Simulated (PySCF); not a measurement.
# C6H15Ga: a look at the electrons

Aim: take C6H15Ga and analyse its density (charges, bond critical points, surface potential), measure its response to a uniform field and localise its valence orbitals.

The runs use PySCF 2.14.0; levels as typed in each script, gas phase, geometry from GFN2-xTB.

### Step 1. Where the work starts

SMILES `CC[Ga](CC)CC`, 22 atoms, charge 0, spin multiplicity 1.

Bond lengths: C1–C2 1.531 Å, C1–H8 1.091 Å, C1–H9 1.091 Å, C1–H10 1.091 Å, C2–Ga3 2.078 Å, C2–H11 1.097 Å, C2–H12 1.097 Å, Ga3–C4 2.078 Å, Ga3–C6 2.077 Å, C4–C5 1.531 Å, C4–H13 1.097 Å, C4–H14 1.097 Å, C5–H15 1.091 Å, C5–H16 1.091 Å, C5–H17 1.091 Å, C6–C7 1.531 Å, C6–H18 1.097 Å, C6–H19 1.097 Å and more. Angles: C2–C1–H8 111.4°, C2–C1–H9 110.6°, C2–C1–H10 110.6°, H8–C1–H9 108.1°, H8–C1–H10 108.1°, H9–C1–H10 107.8°, C1–C2–Ga3 111.3°, C1–C2–H11 109.7°, C1–C2–H12 109.6°, Ga3–C2–H11 110.1°, Ga3–C2–H12 110.0°, H11–C2–H12 106.0°, C2–Ga3–C4 120.0°, C2–Ga3–C6 120.0°, C4–Ga3–C6 120.0°, Ga3–C4–C5 111.4°, Ga3–C4–H13 110.0°, Ga3–C4–H14 110.1° and more.

Geometry (Å):

```mol
C6H15Ga
  3D, bonds by distance, orders not assigned

 22 21  0  0  0  0  0  0  0  0999 V2000
   -0.1630   -2.9920   -0.0252 C   0  0
   -1.0866   -1.7710    0.0137 C   0  0
    0.0004    0.0000    0.0109 Ga  0  0
   -0.9908    1.8263    0.0137 C   0  0
   -2.5099    1.6370   -0.0252 C   0  0
    2.0767   -0.0553    0.0137 C   0  0
    2.6723    1.3550   -0.0252 C   0  0
   -0.7323   -3.9230   -0.0144 H   0  0
    0.5076   -2.9941    0.8359 H   0  0
    0.4515   -2.9803   -0.9269 H   0  0
   -1.7686   -1.7961   -0.8456 H   0  0
   -1.7227   -1.8189    0.9067 H   0  0
   -0.7142    2.4012    0.9067 H   0  0
   -0.6715    2.4295   -0.8456 H   0  0
   -3.0316    2.5955   -0.0144 H   0  0
   -2.8071    1.0989   -0.9269 H   0  0
   -2.8471    1.0573    0.8359 H   0  0
    2.4394   -0.6334   -0.8456 H   0  0
    2.4362   -0.5823    0.9067 H   0  0
    2.3549    1.8814   -0.9269 H   0  0
    3.7633    1.3275   -0.0145 H   0  0
    2.3388    1.9368    0.8359 H   0  0
  1  2  8  0
  2  3  8  0
  3  4  8  0
  4  5  8  0
  3  6  8  0
  6  7  8  0
  1  8  8  0
  1  9  8  0
  1 10  8  0
  2 11  8  0
  2 12  8  0
  4 13  8  0
  4 14  8  0
  5 15  8  0
  5 16  8  0
  5 17  8  0
  6 18  8  0
  6 19  8  0
  7 20  8  0
  7 21  8  0
  7 22  8  0
M  END
```

### Step 2. Density, bond paths and surface potential (CAM-B3LYP/def2-svp)

Contents of input.py:

```python
import numpy as np
from pyscf import gto, scf, dft
from pyscf.scf import atom_ks, atom_hf
from scipy.linalg import block_diag

def solve(mol, dm0=None, hcore=None):
    mf = (dft.UKS if mol.spin else dft.RKS)(mol, xc='camb3lyp')
    mf.grids.level = 3
    mf = mf.density_fit(auxbasis='def2-universal-jkfit')
    mf.conv_tol, mf.max_cycle = 1e-8, 80
    if hcore is not None:
        mf.get_hcore = lambda *args: hcore
    mf.kernel(dm0)
    if not mf.converged:
        mf = mf.newton().run(mf.mo_coeff, mf.mo_occ, max_cycle=30)
    assert mf.converged, 'SCF not converged'
    return mf

mol = gto.M(atom='''
C     -0.16303    -2.99197    -0.02516
C     -1.08658    -1.77099     0.01374
Ga     0.00037     0.00000     0.01092
C     -0.99078     1.82631     0.01374
C     -2.50995     1.63698    -0.02516
C      2.07668    -0.05531     0.01373
C      2.67230     1.35500    -0.02516
H     -0.73234    -3.92301    -0.01445
H      0.50760    -2.99410     0.83594
H      0.45151    -2.98030    -0.92692
H     -1.76855    -1.79610    -0.84561
H     -1.72274    -1.81889     0.90671
H     -0.71418     2.40118     0.90671
H     -0.67154     2.42946    -0.84561
H     -3.03160     2.59554    -0.01445
H     -2.80711     1.09893    -0.92692
H     -2.84710     1.05726     0.83594
H      2.43940    -0.63336    -0.84562
H      2.43624    -0.58229     0.90670
H      2.35492     1.88137    -0.92692
H      3.76326     1.32748    -0.01446
H      2.33882     1.93684     0.83594
''', basis='def2-svp', charge=0, spin=0, verbose=4)
mf = solve(mol)
mf.analyze()
# spherically averaged free atoms, for the promolecule
atm = atom_ks.get_atm_nrks(mol, xc='camb3lyp')
pro = block_diag(*[(atm[a[0]][2] * atm[a[0]][3]) @ atm[a[0]][2].T for a in mol._atom])
np.savez('result.npz', e=mf.e_tot, c=mf.mo_coeff, occ=mf.mo_occ, eps=mf.mo_energy, pro=pro, dip=mf.dip_moment(verbose=0), s2=mf.spin_square()[0])
```

Run with:

```console
> OMP_NUM_THREADS=1 python input.py
```

What it wrote:

```text
[ENV] PYSCF_TMPDIR <dir>
[ENV] PYSCF_MAX_MEMORY 1650
[INPUT] verbose = 4
[INPUT] num. atoms = 22
[INPUT] num. electrons = 82
[INPUT] charge = 0
[INPUT] spin (= nelec alpha-beta = 2S) = 0
[INPUT] symmetry False subgroup None
[INPUT] Mole.unit = angstrom
[INPUT] Symbol           X                Y                Z      unit          X                Y                Z       unit  Magmom
[INPUT]  1 C     -0.163030000000  -2.991970000000  -0.025160000000 AA   -0.308082050088  -5.654003872915  -0.047545509294 Bohr   0.0
[INPUT]  2 C     -1.086580000000  -1.770990000000   0.013740000000 AA   -2.053338612430  -3.346686069343   0.025964836952 Bohr   0.0
[INPUT]  3 Ga     0.000370000000   0.000000000000   0.010920000000 AA    0.000699198666   0.000000000000   0.020635809280 Bohr   0.0
[INPUT]  4 C     -0.990780000000   1.826310000000   0.013740000000 AA   -1.872302849697   3.451225718554   0.025964836952 Bohr   0.0
[INPUT]  5 C     -2.509950000000   1.636980000000  -0.025160000000 AA   -4.743118086352   3.093443871391  -0.047545509294 Bohr   0.0
[INPUT]  6 C      2.076680000000  -0.055310000000   0.013730000000 AA    3.924356448362  -0.104520751950   0.025945939690 Bohr   0.0
[INPUT]  7 C      2.672300000000   1.355000000000  -0.025160000000 AA    5.049915122675   2.560578898786  -0.047545509294 Bohr   0.0
[INPUT]  8 H     -0.732340000000  -3.923010000000  -0.014450000000 AA   -1.383922030064  -7.413414483930  -0.027306542500 Bohr   0.0
[INPUT]  9 H      0.507600000000  -2.994100000000   0.835940000000 AA    0.959224980829  -5.658028989560   1.579697656569 Bohr   0.0
[INPUT] 10 H      0.451510000000  -2.980300000000  -0.926920000000 AA    0.853230242502  -5.631950769041  -1.751624939382 Bohr   0.0
[INPUT] 11 H     -1.768550000000  -1.796100000000  -0.845610000000 AA   -3.342075137600  -3.394137092331  -1.597971308193 Bohr   0.0
[INPUT] 12 H     -1.722740000000  -1.818890000000   0.906710000000 AA   -3.255506783833  -3.437203950710   1.713433574404 Bohr   0.0
[INPUT] 13 H     -0.714180000000   2.401180000000   0.906710000000 AA   -1.349604603642   4.537572575783   1.713433574404 Bohr   0.0
[INPUT] 14 H     -0.671540000000   2.429460000000  -0.845610000000 AA   -1.269026681690   4.591014030586  -1.597971308193 Bohr   0.0
[INPUT] 15 H     -3.031600000000   2.595540000000  -0.014450000000 AA   -5.728893719231   4.904859745354  -0.027306542500 Bohr   0.0
[INPUT] 16 H     -2.807110000000   1.098930000000  -0.926920000000 AA   -5.304669101528   2.076676730068  -1.751624939382 Bohr   0.0
[INPUT] 17 H     -2.847100000000   1.057260000000   0.835940000000 AA   -5.380239249249   1.997931842458   1.579697656569 Bohr   0.0
[INPUT] 18 H      2.439400000000  -0.633360000000  -0.845620000000 AA    4.609797908264  -1.196876938255  -1.597990205455 Bohr   0.0
[INPUT] 19 H      2.436240000000  -0.582290000000   0.906700000000 AA    4.603826373710  -1.100368625073   1.713414677143 Bohr   0.0
[INPUT] 20 H      2.354920000000   1.881370000000  -0.926920000000 AA    4.450153845261   3.555274038973  -1.751624939382 Bohr   0.0
[INPUT] 21 H      3.763260000000   1.327480000000  -0.014460000000 AA    7.111530735531   2.508573635838  -0.027325439761 Bohr   0.0
[INPUT] 22 H      2.338820000000   1.936840000000   0.835940000000 AA    4.419729254655   3.660097147103   1.579697656569 Bohr   0.0

nuclear repulsion = 534.773081219827
number of shells = 93
number of NR pGTOs = 323
number of NR cGTOs = 191
basis = def2-svp
ecp = {}

******** <class 'pyscf.df.df_jk.DFRKS'> ********
method = DFRKS
initial guess = minao
damping factor = 0
level_shift factor = 0
DIIS = <class 'pyscf.scf.diis.CDIIS'>
diis_start_cycle = 1
diis_space = 8
diis_damp = 0
SCF conv_tol = 1e-08
SCF conv_tol_grad = None
SCF max_cycles = 80
direct_scf = False
XC library pyscf.dft.libxc version 7.0.0
    S. Lehtola, C. Steigemann, M. J.T. Oliveira, and M. A.L. Marques.,  SoftwareX 7, 1–5 (2018)
XC functionals = camb3lyp
    T. Yanai, D. P. Tew, and N. C. Handy.,  Chem. Phys. Lett. 393, 51 (2004)
radial grids:
    Treutler-Ahlrichs [JCP 102, 346 (1995); DOI:10.1063/1.469408] (M4) radial grids

becke partition: Becke, JCP 88, 2547 (1988); DOI:10.1063/1.454033
pruning grids: <function nwchem_prune at 0xe3e49caeb600>
grids dens level: 3
symmetrized grids: False
atomic radii adjust function: <function treutler_atomic_radii_adjust at 0xe3e49cb20540>
small_rho_cutoff = 0
Set gradient conv threshold to 0.0001
Initial guess from minao.
tot grids = 252736
******** <class 'pyscf.df.df.DF'> ********
auxbasis = def2-universal-jkfit
******** <class 'pyscf.df.df.DF'> ********
auxbasis = auxmol.basis = def2-universal-jkfit
init E= -2161.68144712889
  HOMO = -0.279436389602807  LUMO = -0.037155366620659  gap/eV = 6.59280
cycle= 1 E= -2161.98051569124  delta_E= -0.299  |g|= 0.59  |ddm|= 4.41
  HOMO = -0.26186052577011  LUMO = 0.00131942859938139  gap/eV = 7.16149
cycle= 2 E= -2161.98689753687  delta_E= -0.00638  |g|= 0.626  |ddm|= 0.951
  HOMO = -0.292066414966085  LUMO = 0.00646001534291241  gap/eV = 8.12332
cycle= 3 E= -2162.05039960506  delta_E= -0.0635  |g|= 0.0433  |ddm|= 0.472
  HOMO = -0.297732853949917  LUMO = 0.004999412695053  gap/eV = 8.23776
cycle= 4 E= -2162.05061444246  delta_E= -0.000215  |g|= 0.025  |ddm|= 0.0526
  HOMO = -0.295430832993913  LUMO = 0.00603289981868338  gap/eV = 8.20325
cycle= 5 E= -2162.05075512155  delta_E= -0.000141  |g|= 0.00192  |ddm|= 0.0264
  HOMO = -0.295616354316465  LUMO = 0.00588550155627132  gap/eV = 8.20428
cycle= 6 E= -2162.05075640364  delta_E= -1.28e-06  |g|= 0.000446  |ddm|= 0.004
  HOMO = -0.295594977018451  LUMO = 0.00589277905607499  gap/eV = 8.20390
cycle= 7 E= -2162.0507564773  delta_E= -7.37e-08  |g|= 0.000227  |ddm|= 0.00104
  HOMO = -0.295609068016998  LUMO = 0.00589205127885517  gap/eV = 8.20426
cycle= 8 E= -2162.05075649128  delta_E= -1.4e-08  |g|= 1.76e-05  |ddm|= 0.000275
  HOMO = -0.295606798747825  LUMO = 0.00589586015096311  gap/eV = 8.20431
cycle= 9 E= -2162.0507564915  delta_E= -2.21e-10  |g|= 4.36e-06  |ddm|= 8.01e-05
  HOMO = -0.295607928851792  LUMO = 0.00589449602114067  gap/eV = 8.20430
Extra cycle  E= -2162.05075649151  delta_E= -8.19e-12  |g|= 3.57e-06  |ddm|= 1.4e-05
converged SCF energy = -2162.05075649151
**** SCF Summaries ****
Total Energy =                       -2162.050756491506490
Nuclear Repulsion Energy =             534.773081219827304
One-electron Energy =                -4066.025146077722184
Two-electron Energy =                 1369.201308366388275
Two-electron Coulomb Energy =         1482.321577027244757
DFT Exchange-Correlation Energy =     -113.120268660856468
HOMO-LUMO gap [eV] =                     8.204298869183427
**** MO energy ****
MO #1   energy= -372.56876661776   occ= 2
MO #2   energy= -45.9468726405162  occ= 2
MO #3   energy= -40.7159804537405  occ= 2
MO #4   energy= -40.7114403595008  occ= 2
MO #5   energy= -40.7114373473639  occ= 2
MO #6   energy= -10.2434470801655  occ= 2
MO #7   energy= -10.2434057598357  occ= 2
MO #8   energy= -10.24339383519    occ= 2
MO #9   energy= -10.2382962453654  occ= 2
MO #10  energy= -10.2382638124642  occ= 2
MO #11  energy= -10.2382402898778  occ= 2
MO #12  energy= -5.54433406469336  occ= 2
MO #13  energy= -3.83895292220443  occ= 2
MO #14  energy= -3.82577573798166  occ= 2
MO #15  energy= -3.82576913615666  occ= 2
MO #16  energy= -0.890165753605611 occ= 2
MO #17  energy= -0.884137346473353 occ= 2
MO #18  energy= -0.884135391645708 occ= 2
MO #19  energy= -0.878896448687226 occ= 2
MO #20  energy= -0.878884248343544 occ= 2
MO #21  energy= -0.815899698733371 occ= 2
MO #22  energy= -0.80880956803278  occ= 2
MO #23  energy= -0.808769271756179 occ= 2
MO #24  energy= -0.666596978998516 occ= 2
MO #25  energy= -0.661835686258961 occ= 2
MO #26  energy= -0.661786204487439 occ= 2
MO #27  energy= -0.502508109709122 occ= 2
MO #28  energy= -0.501387673455835 occ= 2
MO #29  energy= -0.495036739409467 occ= 2
MO #30  energy= -0.494996749033493 occ= 2
MO #31  energy= -0.476735045229442 occ= 2
MO #32  energy= -0.476690968849981 occ= 2
MO #33  energy= -0.42388170651137  occ= 2
MO #34  energy= -0.417326170251743 occ= 2
MO #35  energy= -0.417281600771652 occ= 2
MO #36  energy= -0.405066763617873 occ= 2
MO #37  energy= -0.399859220088149 occ= 2
MO #38  energy= -0.399817202064695 occ= 2
MO #39  energy= -0.397946025293923 occ= 2
MO #40  energy= -0.295726637536323 occ= 2
MO #41  energy= -0.295607928851792 occ= 2
MO #42  energy= 0.00589449602114067 occ= 0
MO #43  energy= 0.0589326093912681 occ= 0
MO #44  energy= 0.101953345045507  occ= 0
MO #45  energy= 0.10198244639565   occ= 0
MO #46  energy= 0.138881144752705  occ= 0
...
pop of  17 H 1s           0.90167
pop of  17 H 2s           0.00564
pop of  17 H 2px          0.00034
pop of  17 H 2py          0.00033
pop of  17 H 2pz          0.00058
pop of  18 H 1s           0.90149
pop of  18 H 2s           0.00562
pop of  18 H 2px          0.00034
pop of  18 H 2py          0.00028
pop of  18 H 2pz          0.00062
pop of  19 H 1s           0.90737
pop of  19 H 2s           0.00572
pop of  19 H 2px          0.00010
pop of  19 H 2py          0.00030
pop of  19 H 2pz          0.00070
pop of  20 H 1s           0.90425
pop of  20 H 2s           0.00583
pop of  20 H 2px          0.00100
pop of  20 H 2py          0.00006
pop of  20 H 2pz          0.00002
pop of  21 H 1s           0.90710
pop of  21 H 2s           0.00576
pop of  21 H 2px          0.00011
pop of  21 H 2py          0.00036
pop of  21 H 2pz          0.00064
 ** Mulliken atomic charges  **
charge of    0C =     -0.26847
charge of    1C =     -0.36130
charge of    2Ga =      0.55840
charge of    3C =     -0.36130
charge of    4C =     -0.26848
charge of    5C =     -0.36139
charge of    6C =     -0.26847
charge of    7H =      0.08882
charge of    8H =      0.08602
charge of    9H =      0.08578
charge of   10H =      0.09140
charge of   11H =      0.09159
charge of   12H =      0.09158
charge of   13H =      0.09139
charge of   14H =      0.08882
charge of   15H =      0.08580
charge of   16H =      0.08604
charge of   17H =      0.09145
charge of   18H =      0.09165
charge of   19H =      0.08580
charge of   20H =      0.08884
charge of   21H =      0.08604
Dipole moment(X, Y, Z, Debye):  0.00385,  0.00015,  0.00406
Spherically averaged atomic KS for {'C', 'H', 'Ga'}

******** <class 'pyscf.scf.atom_ks.AtomSphAverageRKS'> ********
method = AtomSphAverageRKS
initial guess = vsap
damping factor = 0
level_shift factor = 0
diis_start_cycle = 1
diis_space = 12
SCF conv_tol = 1e-09
SCF conv_tol_grad = None
SCF max_cycles = 50
direct_scf = True
direct_scf_tol = 1e-13
XC library pyscf.dft.libxc version 7.0.0
    S. Lehtola, C. Steigemann, M. J.T. Oliveira, and M. A.L. Marques.,  SoftwareX 7, 1–5 (2018)
XC functionals = camb3lyp
    T. Yanai, D. P. Tew, and N. C. Handy.,  Chem. Phys. Lett. 393, 51 (2004)
radial grids:
    Treutler-Ahlrichs [JCP 102, 346 (1995); DOI:10.1063/1.469408] (M4) radial grids

becke partition: Becke, JCP 88, 2547 (1988); DOI:10.1063/1.454033
pruning grids: <function nwchem_prune at 0xe3e49caeb600>
grids dens level: 3
symmetrized grids: False
atomic radii adjust function: <function treutler_atomic_radii_adjust at 0xe3e49cb20540>
User specified grid scheme (100, 434)
small_rho_cutoff = 0
Set gradient conv threshold to 3.16228e-05
tot grids = 24752
init E= 497.198867819973
cycle= 1 E= 497.182485777056  delta_E= -0.0164  |g|=    0  |ddm|= 0.523
cycle= 2 E= 497.179231391506  delta_E= -0.00325  |g|=    0  |ddm|= 0.18
cycle= 3 E= 497.178452441683  delta_E= -0.000779  |g|=    0  |ddm|= 0.0993
cycle= 4 E= 497.178267677292  delta_E= -0.000185  |g|=    0  |ddm|= 0.0467
cycle= 5 E= 497.178223205296  delta_E= -4.45e-05  |g|=    0  |ddm|= 0.0232
cycle= 6 E= 497.178212564492  delta_E= -1.06e-05  |g|=    0  |ddm|= 0.0113
cycle= 7 E= 497.178210010613  delta_E= -2.55e-06  |g|=    0  |ddm|= 0.00554
cycle= 8 E= 497.178209398569  delta_E= -6.12e-07  |g|=    0  |ddm|= 0.00271
cycle= 9 E= 497.178209251784  delta_E= -1.47e-07  |g|=    0  |ddm|= 0.00133
cycle= 10 E= 497.178209216593  delta_E= -3.52e-08  |g|=    0  |ddm|= 0.000651
cycle= 11 E= 497.178209208155  delta_E= -8.44e-09  |g|=    0  |ddm|= 0.000319
cycle= 12 E= 497.178209206132  delta_E= -2.02e-09  |g|=    0  |ddm|= 0.000156
cycle= 13 E= 497.178209205506  delta_E= -6.26e-10  |g|=    0  |ddm|= 4.41e-05
Extra cycle  E= 497.178209205497  delta_E= -9.44e-12  |g|=    0  |ddm|= 1.06e-05
Atomic HF for atom  C  converged. SCF energy = 497.178209205497

******** <class 'pyscf.scf.atom_ks.AtomSphAverageRKS'> ********
method = AtomSphAverageRKS
initial guess = vsap
damping factor = 0
level_shift factor = 0
diis_start_cycle = 1
diis_space = 12
SCF conv_tol = 1e-09
SCF conv_tol_grad = None
SCF max_cycles = 50
direct_scf = True
direct_scf_tol = 1e-13
XC library pyscf.dft.libxc version 7.0.0
    S. Lehtola, C. Steigemann, M. J.T. Oliveira, and M. A.L. Marques.,  SoftwareX 7, 1–5 (2018)
XC functionals = camb3lyp
    T. Yanai, D. P. Tew, and N. C. Handy.,  Chem. Phys. Lett. 393, 51 (2004)
radial grids:
    Treutler-Ahlrichs [JCP 102, 346 (1995); DOI:10.1063/1.469408] (M4) radial grids

becke partition: Becke, JCP 88, 2547 (1988); DOI:10.1063/1.454033
pruning grids: <function nwchem_prune at 0xe3e49caeb600>
grids dens level: 3
symmetrized grids: False
atomic radii adjust function: <function treutler_atomic_radii_adjust at 0xe3e49cb20540>
User specified grid scheme (100, 434)
small_rho_cutoff = 0
Set gradient conv threshold to 3.16228e-05
tot grids = 23144
init E= -1389.79461083542
cycle= 1 E= -1389.79220084062  delta_E= 0.00241  |g|=    0  |ddm|= 0.472
cycle= 2 E= -1389.77261016192  delta_E= 0.0196  |g|=    0  |ddm|= 0.637
cycle= 3 E= -1389.84016748141  delta_E= -0.0676  |g|=    0  |ddm|= 0.317
cycle= 4 E= -1389.84009852518  delta_E= 6.9e-05  |g|=    0  |ddm|= 0.0438
cycle= 5 E= -1389.84045973444  delta_E= -0.000361  |g|=    0  |ddm|= 0.0248
cycle= 6 E= -1389.84045952311  delta_E= 2.11e-07  |g|=    0  |ddm|= 0.00299
cycle= 7 E= -1389.84046064366  delta_E= -1.12e-06  |g|=    0  |ddm|= 0.00132
cycle= 8 E= -1389.84046064326  delta_E= 3.97e-10  |g|=    0  |ddm|= 0.0001
Extra cycle  E= -1389.84046064253  delta_E= 7.32e-10  |g|=    0  |ddm|= 0.000165
Atomic HF for atom  Ga  converged. SCF energy = -1389.84046064253

******** <class 'pyscf.scf.atom_ks.AtomSphAverageRKS'> ********
method = AtomSphAverageRKS
initial guess = vsap
damping factor = 0
level_shift factor = 0
diis_start_cycle = 1
diis_space = 12
SCF conv_tol = 1e-09
SCF conv_tol_grad = None
SCF max_cycles = 50
direct_scf = True
direct_scf_tol = 1e-13
XC library pyscf.dft.libxc version 7.0.0
    S. Lehtola, C. Steigemann, M. J.T. Oliveira, and M. A.L. Marques.,  SoftwareX 7, 1–5 (2018)
XC functionals = camb3lyp
    T. Yanai, D. P. Tew, and N. C. Handy.,  Chem. Phys. Lett. 393, 51 (2004)
radial grids:
    Treutler-Ahlrichs [JCP 102, 346 (1995); DOI:10.1063/1.469408] (M4) radial grids

becke partition: Becke, JCP 88, 2547 (1988); DOI:10.1063/1.454033
pruning grids: <function nwchem_prune at 0xe3e49caeb600>
grids dens level: 3
symmetrized grids: False
atomic radii adjust function: <function treutler_atomic_radii_adjust at 0xe3e49cb20540>
User specified grid scheme (100, 434)
small_rho_cutoff = 0
Set gradient conv threshold to 3.16228e-05
tot grids = 26240
init E= 534.367810928612
cycle= 1 E= 534.361561319113  delta_E= -0.00625  |g|=    0  |ddm|= 0.183
cycle= 2 E= 534.36156008432  delta_E= -1.23e-06  |g|=    0  |ddm|= 0.00255
cycle= 3 E= 534.361560083612  delta_E= -7.07e-10  |g|=    0  |ddm|= 6.1e-05
Extra cycle  E= 534.361560083612  delta_E= -3.41e-13  |g|=    0  |ddm|= 1.45e-06
Atomic HF for atom  H  converged. SCF energy = 534.361560083612
```

It took 70 s on 1 thread of Arm Neoverse V1, shared host; peak memory 0.89 GiB.

The free atoms at the end serve only for the promolecule density; their printed energies are not used.

### Step 3. Analysis of result.npz

Deformation density: the molecule less spherical free atoms.

C1–H8, C7–H21 and C5–H15: +0.68 e/Å³ at the bond critical point (bond length 1.09 Å, Mayer order 1.0). C1–C2, C4–C5 and C6–C7: +0.43 e/Å³ at the bond critical point (bond length 1.53 Å, Mayer order 1.1). Ga3–C6, C2–Ga3 and Ga3–C4: +0.16 e/Å³ at the bond critical point (bond length 2.08 Å, Mayer order 0.9). In all, 4.7 electrons are displaced relative to the promolecule.

The highest Hirshfeld charge is on Ga3 (+0.48 e), the lowest on C2, C4 and C6 (−0.18 e).

```tsv
atom	charge (e)
C1	−0.12
C2	−0.18
Ga3	+0.48
C4	−0.18
C5	−0.12
C6	−0.18
C7	−0.12
H8	+0.03
H9	+0.03
H10	+0.03
H11	+0.02
H12	+0.02
H13	+0.02
H14	+0.02
H15	+0.03
H16	+0.03
H17	+0.03
H18	+0.02
H19	+0.02
H20	+0.03
H21	+0.03
H22	+0.03
```

Topology of the density (QTAIM).

22 nuclei, 21 bond, 0 ring and 0 cage critical points: 22 − 21 + 0 − 0 = 1, as the Poincaré–Hopf relation requires.

```json
{"bond": "C1–H8 (×3)", "length (Å)": "1.091", "ρ (a.u.)": "0.275", "∇²ρ (a.u.)": "−1.01", "ε": "0.00", "H (a.u.)": "−0.296"}
{"bond": "C1–H10 (×3)", "length (Å)": "1.091", "ρ (a.u.)": "0.275", "∇²ρ (a.u.)": "−1.00", "ε": "0.00", "H (a.u.)": "−0.295"}
{"bond": "C7–H22 (×3)", "length (Å)": "1.091", "ρ (a.u.)": "0.275", "∇²ρ (a.u.)": "−1.00", "ε": "0.01", "H (a.u.)": "−0.295"}
{"bond": "C2–H11 (×3)", "length (Å)": "1.097", "ρ (a.u.)": "0.268", "∇²ρ (a.u.)": "−0.94", "ε": "0.03", "H (a.u.)": "−0.282"}
{"bond": "C2–H12 (×3)", "length (Å)": "1.097", "ρ (a.u.)": "0.268", "∇²ρ (a.u.)": "−0.94", "ε": "0.03", "H (a.u.)": "−0.282"}
{"bond": "C1–C2 (×3)", "length (Å)": "1.531", "ρ (a.u.)": "0.240", "∇²ρ (a.u.)": "−0.54", "ε": "0.03", "H (a.u.)": "−0.190"}
{"bond": "Ga3–C6 (×3)", "length (Å)": "2.077", "ρ (a.u.)": "0.098", "∇²ρ (a.u.)": "+0.10", "ε": "0.02", "H (a.u.)": "−0.044"}
```

Polar or intermediate (positive Laplacian, negative energy density H): ρ = 0.098, ∇²ρ = +0.10, H = −0.044 a.u.

On the 0.001 a.u. surface of the density.

The lowest local ionisation energy is 12.0 eV, about equally far (1.6 Å) from H18 and H19, over C6 (2.0 Å), and at symmetry-equivalent points. Further minima include 12.3 eV, 1.4 Å from H15, and at symmetry-equivalent points. For comparison, the highest occupied orbital lies at −8.0 eV.

(Continued in part 2 of 3.)
